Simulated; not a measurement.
# CsHO: turned molecular ions

This session takes CsHO and sets out to relax the crystal and turn its molecular ions at random and compare the relaxed cells.

Method: DFT PBE+D3(BJ), scalar-relativistic, plane waves, PAW.

3 further runs of the same task are left out: 3 set aside as unsound or not needed.

**1. Starting point**

The structure is orthorhombic, space group Cmc2_1 (No. 36). The conventional cell has a = 4.322 Å, b = 11.383 Å, c = 4.504 Å, α = 90.00°, β = 90.00°, γ = 90.00°. Cs (site symmetry m) has 4 H at 2.97 to 2.98 Å and 7 O at 3.08 to 3.40 Å as nearest neighbours. H (site symmetry m) is surrounded by 1 O at 0.98 Å. O (site symmetry m) is surrounded by 1 H at 0.98 Å.

Structure file:

```cif
data_structure
_symmetry_space_group_name_H-M 'Cmc2_1'
_symmetry_Int_Tables_number 36
_cell_length_a 4.3223
_cell_length_b 11.3827
_cell_length_c 4.5043
_cell_angle_alpha 90.000
_cell_angle_beta 90.000
_cell_angle_gamma 90.000
_cell_volume 221.61
loop_
_atom_site_label
_atom_site_type_symbol
_atom_site_symmetry_multiplicity
_atom_site_Wyckoff_symbol
_atom_site_fract_x
_atom_site_fract_y
_atom_site_fract_z
_atom_site_occupancy
Cs1 Cs 4 a 0.50000 0.63837 0.73669 1
H1 H 4 a 0.50000 0.96699 0.60760 1
O1 O 4 a 0.50000 0.90834 0.76542 1
```

Source of the structure: the Materials Project (structure only).

**2. Quick check of gap, pressure and forces**

input.yaml reads:

```yaml
crystal:
  lattice:
    - [2.16114339, -5.69133457, 0.0]
    - [2.16114339, 5.69133457, 0.0]
    - [0.0, 0.0, 4.50427281]
  atoms:
    - { symbol: Cs, position: [0.86162892, 0.13837108, 0.73668941] }
    - { symbol: Cs, position: [0.13837108, 0.86162892, 0.23668941] }
    - { symbol: H, position: [0.53301267, 0.46698733, 0.6076027] }
    - { symbol: H, position: [0.46698733, 0.53301267, 0.1076027] }
    - { symbol: O, position: [0.59165904, 0.40834096, 0.76542289] }
    - { symbol: O, position: [0.40834096, 0.59165904, 0.26542289] }
basis:
  ecutwfc: 420
kpoints:
  mp_grid: { grid: [4, 4, 4] }
hamiltonian:
  xc: pbe
  dispersion: d3bj
scf:
  occupations: { method: gaussian, width: 0.1 }
output:
  forces: true
  stress: true
  eigenvalues: true
```

Started as:

```
dft run input.yaml --threads 2 --pin off --max-ram 5120MiB --backend cpu --events-out ev --progress --plain --runs-dir out
```

The program printed (excerpt; [...] marks lines left out):

```text
Warning: RAYON_NUM_THREADS=2 ignored (pool sized by the plan → 2); use --threads N
[...]
Pseudopotentials: kind: paw
Pseudopotential: Cs, paw, valence charge 9, recommended cutoff 420 eV (normal), Cs.paw
Pseudopotential: H, paw, valence charge 1, recommended cutoff 420 eV (normal), H.paw
Pseudopotential: O, paw, valence charge 6, recommended cutoff 420 eV (normal), O.paw
Functional definition: PBE
[...]
Crystal: 6 atoms, lattice volume = 110.803 Å³
Basis set: ecut = 420 eV, 2191 PW (Γ), exchange–correlation on 90×90×64 points (8 copies of the dense FFT grid, shifted against one another)
Bands: 22, of which v1, the nominal top of the filled ones, is band 16 counted from 1 (15 counted from 0)
Symmetry: 4 space group operations
[...]
  atom   1  Cs    -0.00000000     0.01602400    -0.02578075
  atom   2  Cs     0.00000000    -0.01602400    -0.02578075
  atom   3  H      0.00000000     0.19383720    -0.22138717
  atom   4  H      0.00000000    -0.19383720    -0.22138717
  atom   5  O      0.00000000    -0.23839812     0.24714978
  atom   6  O     -0.00000000     0.23839812     0.24714978
[...]
--- Stress (GPa, compression-positive) ---
        0.288793       0.000000      -0.000000
        0.000000       0.467813       0.000000
       -0.000000       0.000000       0.355274
  P = ⅓ Tr σ = 0.3706 GPa (3.706 kbar)
--- Band table (eV; the first three rows and the last of 21) ---
  k-point 0: bands = ["-15.6969", "-15.3225", "-12.0947", "-11.6757", "-3.2284", "-2.7313", "-2.2301", "-2.0430", "-1.8318", "-1.7958", "0.7900", "1.3011", "4.3140", "4.3280", "4.5353", "4.6585", "8.5359", "8.8427", "10.3585", "10.5223", "10.7960"]
[...]
```

Run time: 2.2 s. Hardware: 2 threads of Arm Neoverse V2, shared host; peak memory 0.35 GiB.

From the probe: pressure 0.4 GPa, largest force 0.34 eV/Å, gap on this mesh 3.88 eV. By this gap the next run takes a mesh of 6×6×4 and a smearing of 0.02 eV.

**3. Full relaxation**

input.yaml: that of step 2 with these lines changed.

```diff
@@ -15,3 +15,3 @@
 kpoints:
-  mp_grid: { grid: [4, 4, 4] }
+  mp_grid: { grid: [6, 6, 4] }
 hamiltonian:
@@ -20,3 +20,3 @@
 scf:
-  occupations: { method: gaussian, width: 0.1 }
+  occupations: { method: gaussian, width: 0.02 }
 output:
@@ -25 +25,6 @@
   eigenvalues: true
+relax:
+  adjacent_minimum: "off"
+  f_tol: 0.02
+  max_steps: 70
+  cell: { stress_tol: 0.1 }
```

Started as:

```
dft run input.yaml --threads 2 --pin off --max-ram 5120MiB --backend cpu --events-out ev --progress --plain --runs-dir out
```

The program printed:

```text
Warning: RAYON_NUM_THREADS=2 ignored (pool sized by the plan → 2); use --threads N
Engine: dft, aarch64-unknown-linux-gnu
Pseudopotentials: kind: paw
Pseudopotential: Cs, paw, valence charge 9, recommended cutoff 420 eV (normal), Cs.paw
Pseudopotential: H, paw, valence charge 1, recommended cutoff 420 eV (normal), H.paw
Pseudopotential: O, paw, valence charge 6, recommended cutoff 420 eV (normal), O.paw
Functional definition: PBE
  parameter kappa = 0.804
  parameter beta = 0.06672455060314922
  exchange = pbe_x(kappa = kappa, mu = beta*pi^2/3)
  correlation = pbe_c(beta = beta)
Crystal: 6 atoms, lattice volume = 110.803 Å³
Basis set: ecut = 420 eV, 2191 PW (Γ), exchange–correlation on 90×90×64 points (8 copies of the dense FFT grid, shifted against one another)
Bands: 22, of which v1, the nominal top of the filled ones, is band 16 counted from 1 (15 counted from 0)
Symmetry: 4 space group operations
Space group: Cmc21 (ITA 36), of the structure as read, at distance tolerance 4.8e-5 Å
k-points: 39 of 144 (time reversal used)
Non-local potential: Cs, projectors of the file, l = 0: 3, l = 1: 2, l = 2: 2, l = 3: 2
Non-local potential: H, projectors of the file, l = 0: 2, l = 1: 1
Non-local potential: O, projectors of the file, l = 0: 2, l = 1: 2, l = 2: 1
PAW form: soft (Blöchl's): semilocal exchange-correlation on the pseudo side does not see the compensation charge
PAW one-centre angular grid: Cs, 194 points (default); XC on 64 Gauss nodes
PAW one-centre angular grid: H, 110 points (default); XC on 64 Gauss nodes
PAW one-centre angular grid: O, 110 points (default); XC on 64 Gauss nodes
Initial density: superposition of atomic densities (neutral atoms: chi_scale 0, normalization atom), corrected by the library's trained network
Initial wavefunctions: pseudopotential atomic-orbital guess
Functional: x = pbe(κ = 0.804, μ = 0.2195149727645171), c = pbe(β = 0.06672455060314922)
SCF iter   1: F=—  HF=-12511.602416 eV  |F-HF|=—  |Δ(HF+E_count)|=         —  Δρ=2.11e-3  dr2=4.31e-3  ethr=1.77e-3  ⟨swp⟩=7.4  Hψ=5061  notcnv=0
preconditioner: auto → Resta (q_TF=auto, 2.218 Å⁻¹)  ε∞=3.3  [insulator: Δε(μ)=3.916 eV  Ē_g=12.362 eV  σ=0.020 eV  W_gap=1.00  n_scr=26 (ndim 8)  ℏωp=18.7 eV  f_vac=0.020  D(μ)=0.00/eV (n_scr^D=0)  ε∞_Penn≈3.3]
SCF iter   2: F=—  HF=-12511.601302 eV  |F-HF|=—  |Δ(HF+E_count)|=   1.11e-3  Δρ=1.06e-3  dr2=8.60e-4  ethr=1.35e-5  ⟨swp⟩=2.4  Hψ=1952  notcnv=0  defer=64
SCF iter   3: F=—  HF=-12511.600929 eV  |F-HF|=—  |Δ(HF+E_count)|=   3.74e-4  Δρ=3.95e-4  dr2=1.53e-4  ethr=2.69e-6  ⟨swp⟩=2.1  Hψ=1258  notcnv=0  defer=64
SCF iter   4: F=—  HF=-12511.600928 eV  |F-HF|=—  |Δ(HF+E_count)|=   3.59e-7  Δρ=8.99e-5  dr2=8.22e-6  ethr=4.78e-7  ⟨swp⟩=2.0  Hψ=1364  notcnv=0  defer=64
SCF iter   5: F=—  HF=-12511.600978 eV  |F-HF|=—  |Δ(HF+E_count)|=   4.99e-5  Δρ=2.12e-5  dr2=7.75e-7  ethr=2.57e-8  ⟨swp⟩=2.0  Hψ=1317  notcnv=0  defer=64
SCF iter   6: F=-12511.600979 eV  HF=-12511.600979 eV  |F-HF|=5.36e-8  |Δ(HF+E_count)|=   1.22e-6  Δρ=5.58e-6  dr2=4.07e-8  ethr=3.13e-10  ⟨swp⟩=9.2  Hψ=4694  notcnv=0
SCF 1 converged in 6 iterations: F = -12511.600979 eV  dr2 = 4.07e-8
relax step   1: F+E_penalty+E_count = -12511.60097935 eV  Δ(F+E_penalty+E_count) = +0.000e0 eV  max|allowed force component| = 2.473e-1 eV/Å  Δτ_max = 0.0000 Å  P = +0.372 GPa  Ω = 110.803 Å³  (6 SCF iters, dr2 threshold 1.00e-7 eV, accepted)
Crystal: 6 atoms, lattice volume = 111.091 Å³
Basis set: ecut = 420 eV, 2195 PW (Γ), exchange–correlation on 90×90×64 points (8 copies of the dense FFT grid, shifted against one another)
Initial density: handed on by an earlier stage of this run
Initial wavefunctions: those handed on with the density
iter 1 solved again at ethr=1.45e-5 eV; its pass at ethr=3.10e-3 eV (dr2=4.64e-3 eV) is discarded
SCF iter   1: F=—  HF=-12511.604614 eV  |F-HF|=—  |Δ(HF+E_count)|=         —  Δρ=4.47e-3  dr2=4.81e-3  ethr=1.45e-5  ⟨swp⟩=2.3  Hψ=5543  notcnv=0
preconditioner: auto → Resta (q_TF=auto, 2.217 Å⁻¹)  ε∞=3.3  [insulator: Δε(μ)=3.851 eV  Ē_g=12.323 eV  σ=0.020 eV  W_gap=1.00  n_scr=26 (ndim 8)  ℏωp=18.6 eV  f_vac=0.020  D(μ)=0.00/eV (n_scr^D=0)  ε∞_Penn≈3.3]
SCF iter   2: F=—  HF=-12511.604746 eV  |F-HF|=—  |Δ(HF+E_count)|=   1.32e-4  Δρ=2.25e-3  dr2=1.25e-3  ethr=1.45e-5  ⟨swp⟩=2.3  Hψ=1123  notcnv=0
SCF iter   3: F=—  HF=-12511.605038 eV  |F-HF|=—  |Δ(HF+E_count)|=   2.92e-4  Δρ=7.91e-4  dr2=4.55e-4  ethr=3.92e-6  ⟨swp⟩=2.0  Hψ=1434  notcnv=0
SCF iter   4: F=—  HF=-12511.604988 eV  |F-HF|=—  |Δ(HF+E_count)|=   5.02e-5  Δρ=1.08e-4  dr2=7.41e-6  ethr=1.42e-6  ⟨swp⟩=2.0  Hψ=1279  notcnv=0
SCF iter   5: F=-12511.604992 eV  HF=-12511.604992 eV  |F-HF|=3.22e-8  |Δ(HF+E_count)|=   4.11e-6  Δρ=2.12e-5  dr2=4.22e-7  ethr=1.87e-9  ⟨swp⟩=5.9  Hψ=4990  notcnv=0
SCF 2 converged in 5 iterations: F = -12511.604992 eV  dr2 = 4.22e-7
relax step   2: F+E_penalty+E_count = -12511.60499238 eV  Δ(F+E_penalty+E_count) = -4.013e-3 eV  max|allowed force component| = 6.133e-2 eV/Å  Δτ_max = 0.0259 Å  P = +0.179 GPa  Ω = 111.091 Å³  energy of the carried Pulay correction = -5.169e-4 eV  (5 SCF iters, dr2 threshold 6.00e-7 eV, accepted)
Crystal: 6 atoms, lattice volume = 111.744 Å³
Basis set: ecut = 420 eV, 2211 PW (Γ), exchange–correlation on 90×90×64 points (8 copies of the dense FFT grid, shifted against one another)
iter 1 solved again at ethr=2.77e-6 eV; its pass at ethr=3.10e-3 eV (dr2=8.86e-4 eV) is discarded
SCF iter   1: F=—  HF=-12511.604335 eV  |F-HF|=—  |Δ(HF+E_count)|=         —  Δρ=1.31e-3  dr2=7.56e-4  ethr=2.77e-6  ⟨swp⟩=3.1  Hψ=5457  notcnv=0
preconditioner: auto → Resta (q_TF=auto, 2.215 Å⁻¹)  ε∞=3.3  [insulator: Δε(μ)=3.824 eV  Ē_g=12.302 eV  σ=0.020 eV  W_gap=1.00  n_scr=26 (ndim 8)  ℏωp=18.6 eV  f_vac=0.020  D(μ)=0.00/eV (n_scr^D=0)  ε∞_Penn≈3.3]
SCF iter   2: F=—  HF=-12511.604361 eV  |F-HF|=—  |Δ(HF+E_count)|=   2.63e-5  Δρ=6.79e-4  dr2=1.92e-4  ethr=2.36e-6  ⟨swp⟩=1.4  Hψ=969  notcnv=0
SCF iter   3: F=—  HF=-12511.604442 eV  |F-HF|=—  |Δ(HF+E_count)|=   8.08e-5  Δρ=1.62e-4  dr2=2.26e-5  ethr=5.99e-7  ⟨swp⟩=3.0  Hψ=1487  notcnv=0
SCF iter   4: F=—  HF=-12511.604439 eV  |F-HF|=—  |Δ(HF+E_count)|=   2.85e-6  Δρ=4.66e-5  dr2=2.02e-6  ethr=7.05e-8  ⟨swp⟩=2.0  Hψ=1403  notcnv=0
SCF iter   5: F=-12511.604440 eV  HF=-12511.604440 eV  |F-HF|=1.20e-7  |Δ(HF+E_count)|=   7.03e-7  Δρ=1.16e-5  dr2=1.35e-7  ethr=7.35e-10  ⟨swp⟩=4.7  Hψ=4596  notcnv=0
SCF 3 converged in 5 iterations: F = -12511.604440 eV  dr2 = 1.35e-7
relax step   3: F+E_penalty+E_count = -12511.60443984 eV  Δ(F+E_penalty+E_count) = +5.525e-4 eV  max|allowed force component| = 3.443e-2 eV/Å  Δτ_max = 0.0171 Å  P = -0.074 GPa  Ω = 111.744 Å³  energy of the carried Pulay correction = -1.686e-3 eV  (5 SCF iters, dr2 threshold 2.35e-7 eV, accepted)
Crystal: 6 atoms, lattice volume = 111.648 Å³
iter 1 solved again at ethr=1.05e-6 eV; its pass at ethr=3.10e-3 eV (dr2=3.36e-4 eV) is discarded
SCF iter   1: F=—  HF=-12511.604811 eV  |F-HF|=—  |Δ(HF+E_count)|=         —  Δρ=5.75e-4  dr2=3.28e-4  ethr=1.05e-6  ⟨swp⟩=2.8  Hψ=5245  notcnv=0
preconditioner: auto → Resta (q_TF=auto, 2.215 Å⁻¹)  ε∞=3.3  [insulator: Δε(μ)=3.842 eV  Ē_g=12.312 eV  σ=0.020 eV  W_gap=1.00  n_scr=26 (ndim 8)  ℏωp=18.6 eV  f_vac=0.020  D(μ)=0.00/eV (n_scr^D=0)  ε∞_Penn≈3.3]
SCF iter   2: F=—  HF=-12511.604750 eV  |F-HF|=—  |Δ(HF+E_count)|=   6.10e-5  Δρ=2.88e-4  dr2=6.35e-5  ethr=1.03e-6  ⟨swp⟩=2.1  Hψ=1298  notcnv=0
SCF iter   3: F=—  HF=-12511.604777 eV  |F-HF|=—  |Δ(HF+E_count)|=   2.70e-5  Δρ=4.13e-5  dr2=1.41e-6  ethr=1.98e-7  ⟨swp⟩=2.3  Hψ=1312  notcnv=0
SCF iter   4: F=—  HF=-12511.604778 eV  |F-HF|=—  |Δ(HF+E_count)|=   4.46e-7  Δρ=2.75e-5  dr2=6.79e-7  ethr=4.41e-9  ⟨swp⟩=2.1  Hψ=1407  notcnv=0
SCF iter   5: F=-12511.604778 eV  HF=-12511.604778 eV  |F-HF|=2.07e-8  |Δ(HF+E_count)|=   1.27e-7  Δρ=7.02e-6  dr2=4.16e-8  ethr=2.32e-10  ⟨swp⟩=4.9  Hψ=4484  notcnv=0
SCF 4 converged in 5 iterations: F = -12511.604778 eV  dr2 = 4.16e-8
relax step   4: F+E_penalty+E_count = -12511.60477763 eV  Δ(F+E_penalty+E_count) = -3.378e-4 eV  max|allowed force component| = 9.754e-3 eV/Å  Δτ_max = 0.0064 Å  P = -0.013 GPa  Ω = 111.648 Å³  energy of the carried Pulay correction = -1.513e-3 eV  (5 SCF iters, dr2 threshold 7.41e-8 eV, accepted)
Basis set: ecut = 420 eV, 2211 PW (Γ), exchange–correlation on 90×90×60 points (8 copies of the dense FFT grid, shifted against one another)
Initial wavefunctions: pseudopotential atomic-orbital guess (no wavefunctions were taken with the density)
iter 1 solved again at ethr=2.90e-7 eV; its pass at ethr=3.10e-3 eV (dr2=9.29e-5 eV) is discarded
SCF iter   1: F=—  HF=-12511.606414 eV  |F-HF|=—  |Δ(HF+E_count)|=         —  Δρ=1.03e-4  dr2=8.73e-7  ethr=2.90e-7  ⟨swp⟩=3.1  Hψ=7620  notcnv=0
preconditioner: auto → Resta (q_TF=auto, 2.215 Å⁻¹)  ε∞=3.3  [insulator: Δε(μ)=3.839 eV  Ē_g=12.311 eV  σ=0.020 eV  W_gap=1.00  n_scr=26 (ndim 8)  ℏωp=18.6 eV  f_vac=0.020  D(μ)=0.00/eV (n_scr^D=0)  ε∞_Penn≈3.3]
SCF iter   2: F=—  HF=-12511.606544 eV  |F-HF|=—  |Δ(HF+E_count)|=   1.30e-4  Δρ=5.22e-5  dr2=2.88e-7  ethr=2.73e-9  ⟨swp⟩=2.6  Hψ=1491  notcnv=0
SCF iter   3: F=—  HF=-12511.606591 eV  |F-HF|=—  |Δ(HF+E_count)|=   4.67e-5  Δρ=1.72e-5  dr2=7.74e-8  ethr=9.01e-10  ⟨swp⟩=2.0  Hψ=1404  notcnv=0
SCF iter   4: F=—  HF=-12511.606595 eV  |F-HF|=—  |Δ(HF+E_count)|=   3.74e-6  Δρ=9.99e-7  dr2=9.02e-10  ethr=2.42e-10  ⟨swp⟩=2.0  Hψ=1404  notcnv=0
SCF iter   5: F=-12511.606595 eV  HF=-12511.606595 eV  |F-HF|=8.55e-11  |Δ(HF+E_count)|=   2.72e-9  Δρ=2.77e-7  dr2=8.06e-11  ethr=1.00e-12  ⟨swp⟩=6.0  Hψ=3420  notcnv=0
SCF 5 converged in 5 iterations: F = -12511.606595 eV  dr2 = 8.06e-11
relax step   5: F+E_penalty+E_count = -12511.60659455 eV  Δ(F+E_penalty+E_count) = -1.817e-3 eV  max|allowed force component| = 9.815e-3 eV/Å  Δτ_max = 0.0000 Å  P = +0.009 GPa  Ω = 111.648 Å³  stress off target by 6.26e-2 GPa  SCF on the basis re-selected at this cell (its energy is not comparable with the rows above)  (5 SCF iters)
basis re-selected at this cell: Δ(F+E_penalty+E_count) = -1.817e-3 eV, ΔP = +0.022 GPa vs the last step (what re-selecting the basis moved, of the pressure what is left beyond the Pulay correction that the steps carried, after the strain that the cell walked since its last selection, with what the two solves' SCF thresholds leave and, on support functions, any second-order correction that the steps lacked; it is no measure of the basis error at this ecutwfc). The dense FFT grid was sized anew with the basis: this SCF ran on 45×45×30 points, the steps before it on 45×45×32, so part of this shift can come from that change (see relax.cell in the input reference). This SCF's stress stands 6.26e-2 GPa from its target on what of the cell is left free (relax.cell.stress_tol is 1.00e-1 GPa) and its largest allowed force component is 9.81e-3 eV/Å (relax.f_tol is 2.00e-2 eV/Å): within both
SCF converged after 5 iterations
Free energy (F): -12511.606595 eV
Harris-Foulkes:  -12511.606595 eV  (|F-HF|=8.55e-11)
Internal energy: -12511.606595 eV  (E = F + TS)
E sigma→0 (E₀):  -12511.606595 eV
Fermi energy:    6.503088 eV
--- Per-component energies (eV) ---
  E_band       = -102.219126
  E_kinetic    = 665.295672
  E_local      = -1279.100921  (includes V_loc(G=0)·N_el)
  E_nonlocal   = 159.716947
  E_hartree    = 466.877151
  E_xc         = -516.912069
  E_vxc        = -467.974297  (∫ρ·V_xc dr)
  E_paw        = -10450.441244  (= ΣΔE_a)
  E_vpaw       = -113.913302  (= ΣTr[D̂ρ^β])
  E_aug_tail   = 0.002397  (compensation charges beyond the density's cutoff)
  E_ewald      = -1556.279767
  E_disp       = -0.764760  (pairwise vdW)
  E_smearing   = -0.000000  (= −TS)
  E_closure    = -0.000000  (closes the sum)
  Σ components = -12511.606595   (vs F -12511.606595, Δ=0.00e0)
--- Forces (eV/Å), atoms counted from 1 ---
  atom   1  Cs     0.00000000     0.00981493     0.00195960
  atom   2  Cs     0.00000000    -0.00981493     0.00195960
  atom   3  H     -0.00000000    -0.00874876     0.00645930
  atom   4  H     -0.00000000     0.00874876     0.00645930
  atom   5  O      0.00000000     0.00658763    -0.00842034
  atom   6  O      0.00000000    -0.00658763    -0.00842034
  max |Σ_I F_I| component: 2.88e-6 eV/Å
--- Stress (GPa, compression-positive) ---
        0.062568       0.000000      -0.000000
        0.000000       0.019873       0.000000
       -0.000000       0.000000      -0.056270
  P = ⅓ Tr σ = 0.0087 GPa (0.087 kbar)
--- Band table (eV; the first three rows and the last of 39) ---
  k-point 0: bands = ["-15.7552", "-15.3881", "-12.1126", "-11.7198", "-3.3001", "-2.7690", "-2.3166", "-2.1205", "-1.8998", "-1.8628", "0.7799", "1.2064", "4.2525", "4.2601", "4.4526", "4.5834", "8.4228", "8.7785", "10.3275", "10.4666", "10.7222", "12.3669"]
  k-point 1: bands = ["-15.6806", "-15.4181", "-12.0807", "-11.8084", "-3.1282", "-2.7307", "-2.2397", "-2.1387", "-2.1137", "-2.0969", "0.7110", "1.0558", "4.1013", "4.3067", "4.3249", "4.3327", "9.2105", "9.4616", "10.2115", "10.8808", "12.0422", "12.1239"]
  k-point 2: bands = ["-15.5267", "-15.5267", "-11.9732", "-11.9732", "-2.7051", "-2.7051", "-2.4806", "-2.4806", "-2.1164", "-2.1164", "0.7696", "0.7696", "4.0187", "4.0187", "4.3062", "4.3062", "9.8227", "9.8227", "11.1614", "11.1614", "12.1776", "12.1776"]
  k-point 38: bands = ["-15.5165", "-15.5165", "-12.0049", "-12.0049", "-3.0442", "-3.0442", "-2.1301", "-2.1301", "-1.8232", "-1.8232", "0.5342", "0.5342", "4.0932", "4.0932", "4.1215", "4.1215", "9.8727", "9.8727", "11.0727", "11.0727", "11.9821", "11.9821"]
--- Relaxed structure (4 steps of the walk, 4 accepted, 1 SCFs on fresh bases) ---
  F+E_penalty+E_count = -12511.60659455 eV   max|allowed force component| = 9.815e-3 eV/Å   (the final SCF, on the basis selected at the relaxed cell)
  cell:  # Å, volume = 111.6476 Å³
    - [2.1835821488012526, -5.707304877355753, -5.828549232893141e-19]
    - [2.1835821488012526, 5.707304877355753, -5.828549232893231e-19]
    - [-1.2147910200195987e-18, -3.612249230394824e-33, 4.479389494083648]
  atoms:
    - { symbol: Cs, position: [0.8614315583010246, 0.13856844169897542, 0.7306578808244932] }
    - { symbol: Cs, position: [0.13856844169897542, 0.8614315583010246, 0.23065788082449326] }
    - { symbol: H, position: [0.5344625540725425, 0.4655374459274575, 0.6103116310831237] }
    - { symbol: H, position: [0.4655374459274575, 0.5344625540725425, 0.11031163108312364] }
    - { symbol: O, position: [0.5938934329190483, 0.4061065670809517, 0.7687454880923832] }
    - { symbol: O, position: [0.4061065670809517, 0.5938934329190483, 0.2687454880923831] }
```

It took 23 s on 2 threads of Arm Neoverse V2, shared host; peak memory 0.41 GiB.

Step by step:

```
step  E - E(step 1) (eV/cell)  largest force component (eV/Å)  pressure (GPa)  volume (Å³)
   1                   0.0000                          0.2473            0.37       110.80
   2                  -0.0040                          0.0613            0.18       111.09
   3                  -0.0035                          0.0344           -0.07       111.74
   4                  -0.0038                          0.0098           -0.01       111.65
   5                  -0.0056                          0.0098            0.01       111.65
```

Step 1 is the start. Step 5 repeats the geometry before it on a plane-wave basis chosen anew for that cell, so its energy need not be comparable with the rows above.

Lengths and angles in the start's conventional setting:

|  | before | after | change |
| --- | --- | --- | --- |
| a (Å) | 4.322 | 4.367 | +1.0 % |
| b (Å) | 11.383 | 11.415 | +0.3 % |
| c (Å) | 4.504 | 4.479 | -0.6 % |
| volume (Å³/atom) | 18.47 | 18.61 | +0.8 % |
| shortest distance (Å) | 0.975 | 0.982 | +0.7 % |
| space group (0.01 Å) | Cmc2_1 | Cmc2_1 | same |

The run keeps the 4 symmetry operations of the start, so it could not have lowered the symmetry.

[end of part 1 of 4]
